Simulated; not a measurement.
**AlH7SSi2: a short trajectory**

Aim: follow AlH7SSi2 for 20 steps with a Nosé-Hoover thermostat (300 K) and see how far bonds stretch and how energy moves between motion and potential.

The runs use an electronic-structure code, Gaussian basis; BLYP/6-31G*.

**1. The relaxed structure**

The geometry comes from an earlier relaxation with PBE0-D4 in a triple-zeta def2 set; it is a stationary point, not always the lowest conformer.

11 atoms, charge 0, spin multiplicity 1.

Atoms are counted from 1 here; the program's logs count them from 0.

Bond lengths: Si1–Al2 2.453 Å, Si1–H5 1.490 Å, Si1–H6 1.490 Å, Si1–H7 1.491 Å, Al2–S3 2.186 Å, Al2–H8 1.583 Å, S3–Si4 2.137 Å, Si4–H9 1.486 Å, Si4–H10 1.483 Å, Si4–H11 1.485 Å. Angles: Al2–Si1–H5 111.9°, Al2–Si1–H6 110.9°, Al2–Si1–H7 110.6°, H5–Si1–H6 108.0°, H5–Si1–H7 107.7°, H6–Si1–H7 107.7°, Si1–Al2–S3 121.0°, Si1–Al2–H8 124.8°, S3–Al2–H8 114.3°, Al2–S3–Si4 100.5°, S3–Si4–H9 111.1°, S3–Si4–H10 107.1°, S3–Si4–H11 111.2°, H9–Si4–H10 109.3°, H9–Si4–H11 108.8°, H10–Si4–H11 109.4°.

**2. The run**

in.yaml

```yaml
crystal:
  periodic: [false, false, false]
  atoms:
    - {symbol: Si, position_ang: [-1.537490, 1.039786, 0.291800]}
    - {symbol: Al, position_ang: [-0.470134, -0.825428, 1.475263]}
    - {symbol: S, position_ang: [1.360285, -1.742880, 0.709973]}
    - {symbol: Si, position_ang: [1.684490, -0.561124, -1.041210]}
    - {symbol: H, position_ang: [-1.543367, 0.830212, -1.183084]}
    - {symbol: H, position_ang: [-2.948867, 1.213467, 0.737119]}
    - {symbol: H, position_ang: [-0.815366, 2.315075, 0.564225]}
    - {symbol: H, position_ang: [-1.002923, -1.462817, 2.822885]}
    - {symbol: H, position_ang: [1.417230, 0.876169, -0.772398]}
    - {symbol: H, position_ang: [3.106925, -0.732002, -1.425790]}
    - {symbol: H, position_ang: [0.814618, -1.007458, -2.158284]}
basis:
  gaussian: {orbitals: "6-31G*"}
hamiltonian: {xc: {name: BLYP}}
md: {timestep: 0.5 fs, n_steps: 20, ensemble: nvt_nose_hoover, temperature: 300, initial_velocities: maxwell_boltzmann, seed: 381}
```

Started as:

```console
$ dft run in.yaml --threads 4 --pin off --events-out ev --progress --plain --max-ram 10444MiB
```

Output, shortened:

```text
Functional definition: BLYP
  name "BLYP"
  cite "Becke, Phys. Rev. A 38, 3098 (1988) doi:10.1103/PhysRevA.38.3098"
  cite "Lee, Yang & Parr, Phys. Rev. B 37, 785 (1988) doi:10.1103/PhysRevB.37.785"
[...]
1142 factors; their error is unknown
[...]
mean field -33300.03871328 eV, -1223.7538511361 hartree, gradient 5.4e-5 eV, S^2 0.000000; 0 other end points of the search recorded, 0 dependent functions left out
[...]
reference -33300.03913111 eV, -1223.7538664909 hartree; 32, 32 occupied and 58, 58 virtual orbitals, 1142 factors
md step     0: t =     0.00 fs  T =   300.0 K  F+E_penalty+E_count = -33300.03871328 eV  E_kin = 0.349002 eV  conserved = -33299.68971128 eV  (25 SCF iters)
[...]
md step     5: t =     2.50 fs  T =   256.4 K  F+E_penalty+E_count = -33299.98745729 eV  E_kin = 0.298283 eV  conserved = -33299.68917895 eV  (27 SCF iters)
[...]
md step    10: t =     5.00 fs  T =   216.1 K  F+E_penalty+E_count = -33299.94048395 eV  E_kin = 0.251356 eV  conserved = -33299.68918328 eV  (22 SCF iters)
[...]
md step    15: t =     7.50 fs  T =   197.9 K  F+E_penalty+E_count = -33299.91937993 eV  E_kin = 0.230242 eV  conserved = -33299.68932198 eV  (28 SCF iters)
[...]
md step    19: t =     9.50 fs  T =   169.7 K  F+E_penalty+E_count = -33299.88628017 eV  E_kin = 0.197438 eV  conserved = -33299.68918184 eV  (28 SCF iters)
[...]
md step    20: t =    10.00 fs  T =   163.5 K  F+E_penalty+E_count = -33299.87901459 eV  E_kin = 0.190251 eV  conserved = -33299.68914883 eV  (26 SCF iters)
Total energy: -33299.87943694 eV, -1223.7479978387 hartree
Atom 0 at    -1.561080     1.065148     0.276613 Å, force    -0.675817    -0.251170    -0.099286 eV/Å
Atom 1 at    -0.469544    -0.818625     1.486757 Å, force    -0.204385    -0.381698    -0.039865 eV/Å
Atom 2 at     1.386163    -1.796005     0.739690 Å, force     0.057706     0.666582    -0.341851 eV/Å
Atom 3 at     1.686590    -0.528597    -1.059317 Å, force     0.603564    -1.139111    -0.597626 eV/Å
Atom 4 at    -1.780539     0.790744    -1.208573 Å, force     0.534168     0.215515     0.294416 eV/Å
Atom 5 at    -3.003367     1.351335     0.651104 Å, force     0.315333    -0.054097     0.311170 eV/Å
Atom 6 at    -0.738821     2.269050     0.628777 Å, force    -0.060584     0.164167    -0.348973 eV/Å
Atom 7 at    -1.019309    -1.623189     2.752773 Å, force    -0.043558     0.154223     0.058769 eV/Å
Atom 8 at     1.478889     0.924260    -0.884930 Å, force    -0.075188     0.258344     0.216907 eV/Å
Atom 9 at     3.135814    -0.745611    -1.563669 Å, force    -0.791827     0.105071     0.312155 eV/Å
Atom 10 at     0.715479    -1.039272    -2.116013 Å, force     0.340588     0.262175     0.234183 eV/Å
Dipole moment:    -0.072013     0.265300    -0.083458 e Å
```

Wall time 22 s (4 threads of Arm Neoverse V2, shared host); peak memory 0.52 GiB.

**3. Frames and traces**

Step by step, with energies from the first frame:

```
time (fs)  T (K)  potential (meV)  conserved (meV)  Si4–H10 (Å)
      0.0    300              0.0             0.00        1.483
      0.5    300              0.6             0.04        1.472
      1.0    294              7.7             0.13        1.462
      1.5    283             19.9             0.27        1.454
      2.0    270             35.2             0.41        1.447
      2.5    256             51.3             0.53        1.443
      3.0    244             66.2             0.62        1.441
      3.5    233             78.6             0.66        1.441
      4.0    225             87.8             0.65        1.444
      4.5    220             94.1             0.59        1.450
      5.0    216             98.2             0.53        1.458
      5.5    213            101.2             0.46        1.467
      6.0    211            104.1             0.41        1.477
      6.5    208            107.9             0.38        1.489
      7.0    203            112.9             0.37        1.500
      7.5    198            119.3             0.39        1.512
      8.0    191            127.0             0.42        1.522
      8.5    184            135.5             0.45        1.531
      9.0    177            144.2             0.49        1.539
      9.5    170            152.4             0.53        1.546
     10.0    164            159.7             0.56        1.550
```

Positions (Å) and forces (eV/Å) at 10.0 fs:

```xyz
11

Si   -1.561    1.065    0.277   -0.676   -0.251   -0.099
Al   -0.470   -0.819    1.487   -0.204   -0.382   -0.040
S     1.386   -1.796    0.740    0.058    0.667   -0.342
Si    1.687   -0.529   -1.059    0.604   -1.139   -0.598
H    -1.781    0.791   -1.209    0.534    0.216    0.294
H    -3.003    1.351    0.651    0.315   -0.054    0.311
H    -0.739    2.269    0.629   -0.061    0.164   -0.349
H    -1.019   -1.623    2.753   -0.044    0.154    0.059
H     1.479    0.924   -0.885   -0.075    0.258    0.217
H     3.136   -0.746   -1.564   -0.792    0.105    0.312
H     0.715   -1.039   -2.116    0.341    0.262    0.234
```

**4. Summary of results**

| quantity | value |
| --- | --- |
| length | 20 steps of 0.5 fs |
| temperature, first and last frame | 300, 164 K |
| temperature, second half | mean 194 K, from 164 to 216 K |
| swing of the potential | 160 meV |
| largest change of the conserved energy | 0.66 meV |
| range of Si4–H10 | 1.441 to 1.550 Å |

**Reading.** From 300 K at the start the temperature swings between 164 and 300 K: with 11 atoms it has no steady value yet; starting near a minimum, about half of the kinetic energy flows into the potential. The conserved energy moves by 0.66 meV, 0.4 % of the potential's swing, so the step is short enough for this stretch. Si4–H10 swings most, by 0.11 Å; no bond breaks. A run of 10 fs gives no averages.
